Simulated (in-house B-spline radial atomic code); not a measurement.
# Th³⁹⁺: ionisation energy by several methods

Which functional gets the ionisation energy of Th³⁹⁺ right? Each run solves Th³⁹⁺ and then the next ion ([Kr] 4d10 4f4).

The numbers are computed with in-house B-spline radial atomic code version 1 (Dirac-Coulomb, several functionals; spherical all-electron atom at the radial basis limit), except any that are marked as measured or tabulated.

## Step 1: The atom as given

```
element       : thorium (Z = 90)
charge        : +39
electrons     : 51
configuration : [Kr] 4d10 4f5
nucleus       : Fermi, rms radius 5.785 fm
```

The outer shells:

[Kr] 4d10 4f5
```
[Kr] core
4d [↑↓][↑↓][↑↓][↑↓][↑↓]
4f [↑ ][↑ ][↑ ][↑ ][↑ ][  ][  ]
```

The boxes only draw the filling; these runs are spin-restricted and spherical.

## Step 2: OLYP

The run's settings:

```ini
Z = 90
electrons = 51.0
configuration = [Kr] 4d10 4f5
hamiltonian = dirac
method = optx,lyp
spin_polarised = False
nucleus = fermi
rms_radius = 5.7848
mass_number = 232
atomic_mass = 232.038053606
speed_of_light = 137.035999084
```

The program writes no log. Results of the run, from its result record (rounded, main fields):

```text
{
  "status": "converged",
  "scf [iteration, energy, orbital gradient]": [
    [1, -25539.2146041, 5.71],
    [2, -25641.6887678, 1.64],
    [3, -25651.8916948, 0.56],
    [4, -25653.1434667, 0.189],
    [5, -25653.2894994, 0.0623],
    [6, -25653.3074802, 0.00189],
    [7, -25653.3074897, 2.04e-05],
    [8, -25653.3074898, 1.49e-07]
  ],
  "energy [hartree]": {"total": -25653.3074897, "kinetic": 31182.6241754, "nuclear": -62951.0935465, "coulomb": 6519.18003273, "xc": -404.018151397},
  "breit [hartree]": {"gaunt": 38.32126, "retardation": -4.026374, "frequency_dependence": -0.8896325},
  "qed [hartree]": {"self_energy": 30.82032, "uehling": -7.433909, "wichmann_kroll": 0.3856504},
  "recoil [hartree]": 0.0355847,
  "total_with_corrections [hartree]": -25596.0945949,
  "orbitals [hartree, bohr; first row names the columns]": [
    ["name", "occ", "eps", "<r>", "<r^2>", "<1/r>", "r_max", "density_at_nucleus", "small_component", "breit_shift", "self_energy", "hyperfine_A/g_I (MHz)"],
    ["1s1/2", 2.0, -4086.539, 0.014109, 0.0002788, 117.79, 0.0084542, 1859800.0, 0.12087, 17.366, 11.781, 396470000.0],
    ["2s1/2", 2.0, -803.41062, 0.058469, 0.0041197, 29.657, 0.050211, 310420.0, 0.028382, 2.3836, 1.9308, 61299000.0],
    ["2p1/2", 2.0, -776.93881, 0.047455, 0.0028487, 29.632, 0.036014, 32282.0, 0.028542, 3.7777, 0.25666, 20394000.0],
    ["2p3/2", 4.0, -650.78884, 0.057401, 0.0040151, 22.218, 0.044687, "-", 0.024343, 2.3967, 0.25364, 1487000.0],
    ["3s1/2", 2.0, -243.00017, 0.15153, 0.026416, 10.867, 0.14132, 74088.0, 0.0097915, 0.5671, 0.46238, 14456000.0],
    ["3p1/2", 2.0, -230.92649, 0.14242, 0.02375, 10.779, 0.13093, 8680.7, 0.0097467, 0.85002, 0.078785, 4913600.0],
    ["3p3/2", 4.0, -201.74512, 0.15998, 0.029729, 8.8296, 0.14804, "-", 0.0085385, 0.54857, 0.071465, 358940.0],
    ["3d3/2", 4.0, -182.37679, 0.13809, 0.022337, 8.722, 0.11403, "-", 0.0084066, 0.47416, -0.00066867, 189400.0],
    ["3d5/2", 6.0, -176.37051, 0.1433, 0.023924, 8.3199, 0.1186, "-", 0.0080997, 0.36966, 0.012879, 71369.0],
    ["4s1/2", 2.0, -98.371051, 0.31803, 0.11407, 4.884, 0.30847, 21977.0, 0.0038667, 0.16989, 0.13638, 4275500.0],
    ["4p1/2", 2.0, -92.940799, 0.31469, 0.11255, 4.7941, 0.30362, 2599.2, 0.0037849, 0.2448, 0.022718, 1434800.0],
    ["4p3/2", 4.0, -84.452436, 0.3443, 0.1343, 4.1333, 0.33386, "-", 0.0033656, 0.15569, 0.020886, 106320.0],
    ["4d3/2", 4.0, -75.787425, 0.33504, 0.12871, 3.9928, 0.31875, "-", 0.0031942, 0.12586, 0.00025572, 53294.0],
    ["4d5/2", 6.0, -74.108534, 0.34334, 0.13493, 3.8563, 0.32709, "-", 0.0030928, 0.096651, 0.0039627, 20142.0],
    ["4f5/2", 2.1429, -63.248652, 0.31771, 0.11522, 3.6544, 0.26985, "-", 0.0028001, 0.063131, -0.00084973, 10673.0],
    ["4f7/2", 2.8571, -62.76417, 0.32136, 0.11771, 3.6046, 0.27318, "-", 0.0027599, 0.046856, 0.00070103, 5708.4]
  ],
  "sum_r [bohr^k]": {"-1": 699.5808, "1": 10.75147, "2": 3.380801},
  "density_at_nucleus [bohr^-3]": 4619638.0,
  "ionisation_energy [hartree]": 64.2566205,
  "ionisation_energy_with_corrections [hartree]": 64.2492996
}
```

Run time: 1.5 s. Hardware: 1 thread, shared host.

The run also solves the next ion with the same method; the record keeps the difference, ionisation_energy.

## Step 3: AM05

Settings: those of step 2 with these lines changed.

```diff
@@ -4,3 +4,3 @@
 hamiltonian = dirac
-method = optx,lyp
+method = am05
 spin_polarised = False
```

Results of the run:

```text
{
  "status": "converged",
  "scf [iteration, energy, orbital gradient]": [
    [1, -25520.3493048, 5.64],
    [2, -25621.4666832, 1.66],
    [3, -25631.8432043, 0.564],
    [4, -25633.1046046, 0.189],
    [5, -25633.249541, 0.0627],
    [6, -25633.2678873, 0.00194],
    [7, -25633.2678981, 7.15e-06],
    [8, -25633.2678981, 5.17e-08]
  ],
  "energy [hartree]": {"total": -25633.2678981, "kinetic": 31152.1633422, "nuclear": -62916.2278044, "coulomb": 6514.51747302, "xc": -383.720908906},
  "breit [hartree]": {"gaunt": 38.28079, "retardation": -4.022396, "frequency_dependence": -0.8885306},
  "qed [hartree]": {"self_energy": 30.78025, "uehling": -7.422528, "wichmann_kroll": 0.3851885},
  "recoil [hartree]": 0.03556033,
  "total_with_corrections [hartree]": -25576.1195571,
  "orbitals [hartree, bohr; first row names the columns]": [
    ["name", "occ", "eps", "<r>"],
    ["1s1/2", 2.0, -4083.9958, 0.014115],
    ["2s1/2", 2.0, -802.59426, 0.058497],
    ["2p1/2", 2.0, -776.2442, 0.04747],
    ["2p3/2", 4.0, -650.20915, 0.057417],
    ["3s1/2", 2.0, -242.65407, 0.15164],
    ["3p1/2", 2.0, -230.61327, 0.14251],
    ["3p3/2", 4.0, -201.4771, 0.16008],
    ["3d3/2", 4.0, -182.09291, 0.13818],
    ["3d5/2", 6.0, -176.09807, 0.1434],
    ["4s1/2", 2.0, -98.180514, 0.31829],
    ["4p1/2", 2.0, -92.770466, 0.31492],
    ["4p3/2", 4.0, -84.290098, 0.3447],
    ["4d3/2", 4.0, -75.639072, 0.33541],
    ["4d5/2", 6.0, -73.963125, 0.34374],
    ["4f5/2", 2.1429, -63.122985, 0.31802],
    ["4f7/2", 2.8571, -62.63992, 0.32168]
  ],
  "sum_r [bohr^k]": {"-1": 699.193, "1": 10.76145, "2": 3.38786},
  "ionisation_energy [hartree]": 64.1313051,
  "ionisation_energy_with_corrections [hartree]": 64.1240082
}
```

Wall time 1.1 s (1 thread, shared host).

## Step 4: exchange-only LDA

Settings: those of step 3 with these lines changed.

```diff
@@ -4,3 +4,3 @@
 hamiltonian = dirac
-method = am05
+method = lda,
 spin_polarised = False
```

Results of the run:

```text
{
  "status": "converged",
  "scf [iteration, energy, orbital gradient]": [
    [1, -25513.0157408, 5.62],
    [2, -25613.7927331, 1.67],
    [3, -25624.299496, 0.565],
    [4, -25625.5694523, 0.189],
    [5, -25625.7135806, 0.0627],
    [6, -25625.7322423, 0.0019],
    [7, -25625.7322531, 7.49e-06],
    [8, -25625.7322531, 1.01e-07]
  ],
  "energy [hartree]": {"total": -25625.7322531, "kinetic": 31147.4664948, "nuclear": -62910.7563102, "coulomb": 6513.70023557, "xc": -376.142673295},
  "breit [hartree]": {"gaunt": 38.27777, "retardation": -4.022549, "frequency_dependence": -0.8885307},
  "qed [hartree]": {"self_energy": 30.76851, "uehling": -7.419021, "wichmann_kroll": 0.3850622},
  "recoil [hartree]": 0.03554211,
  "total_with_corrections [hartree]": -25568.5954716,
  "orbitals [hartree, bohr; first row names the columns]": [
    ["name", "occ", "eps", "<r>"],
    ["1s1/2", 2.0, -4083.652, 0.014116],
    ["2s1/2", 2.0, -802.42058, 0.058502],
    ["2p1/2", 2.0, -776.16554, 0.047468],
    ["2p3/2", 4.0, -650.11507, 0.057416],
    ["3s1/2", 2.0, -242.5239, 0.15166],
    ["3p1/2", 2.0, -230.50651, 0.14251],
    ["3p3/2", 4.0, -201.37145, 0.1601],
    ["3d3/2", 4.0, -181.98165, 0.13819],
    ["3d5/2", 6.0, -175.98718, 0.1434],
    ["4s1/2", 2.0, -98.05668, 0.31834],
    ["4p1/2", 2.0, -92.657461, 0.31494],
    ["4p3/2", 4.0, -84.174341, 0.34483],
    ["4d3/2", 4.0, -75.528948, 0.33553],
    ["4d5/2", 6.0, -73.853044, 0.34389],
    ["4f5/2", 2.1429, -63.020036, 0.31814],
    ["4f7/2", 2.8571, -62.537121, 0.32181]
  ],
  "sum_r [bohr^k]": {"-1": 699.132, "1": 10.76426, "2": 3.390365},
  "ionisation_energy [hartree]": 64.028384,
  "ionisation_energy_with_corrections [hartree]": 64.021077
}
```

Wall time 1.1 s (1 thread, shared host).

## Step 5: The ladder

| method | rung | total energy (hartree) | ΔSCF (eV) | with Breit, QED, recoil (eV) | −ε highest (eV) | corrected ΔSCF less tabulated (eV) |
| --- | --- | --- | --- | --- | --- | --- |
| exchange-only LDA | LDA | -25625.7323 | 1742.30 | 1742.10 | 1701.72 (4f7/2) | -17.90 |
| OLYP | GGA | -25653.3075 | 1748.51 | 1748.31 | 1707.90 (4f7/2) | -11.69 |
| AM05 | GGA | -25633.2679 | 1745.10 | 1744.90 | 1704.52 (4f7/2) | -15.10 |

What this shows: Tables give 1760 ± 90 eV (tabulated theoretical; NIST Atomic Spectra Database) for the ionisation energy. OLYP misses by -11.69 eV, the least, and exchange-only LDA by -17.90 eV (1.0 %), the most. The table's own uncertainty is as large as these misses, so the order means little. Open shells are averaged spherically here, while tables refer to the lowest levels.

Members of this set that are not shown: 1 used exact exchange with fractional occupations of an open shell, which is unsound here.

What each method cost (CPU seconds, one thread, shared host; runs marked * also made radial tables):

| method | CPU time | miss (eV) |
| --- | --- | --- |
| exchange-only LDA | 1.1 s | -17.90 |
| AM05 | 1.1 s | -15.10 |
| OLYP | 1.5 s | -11.69 |
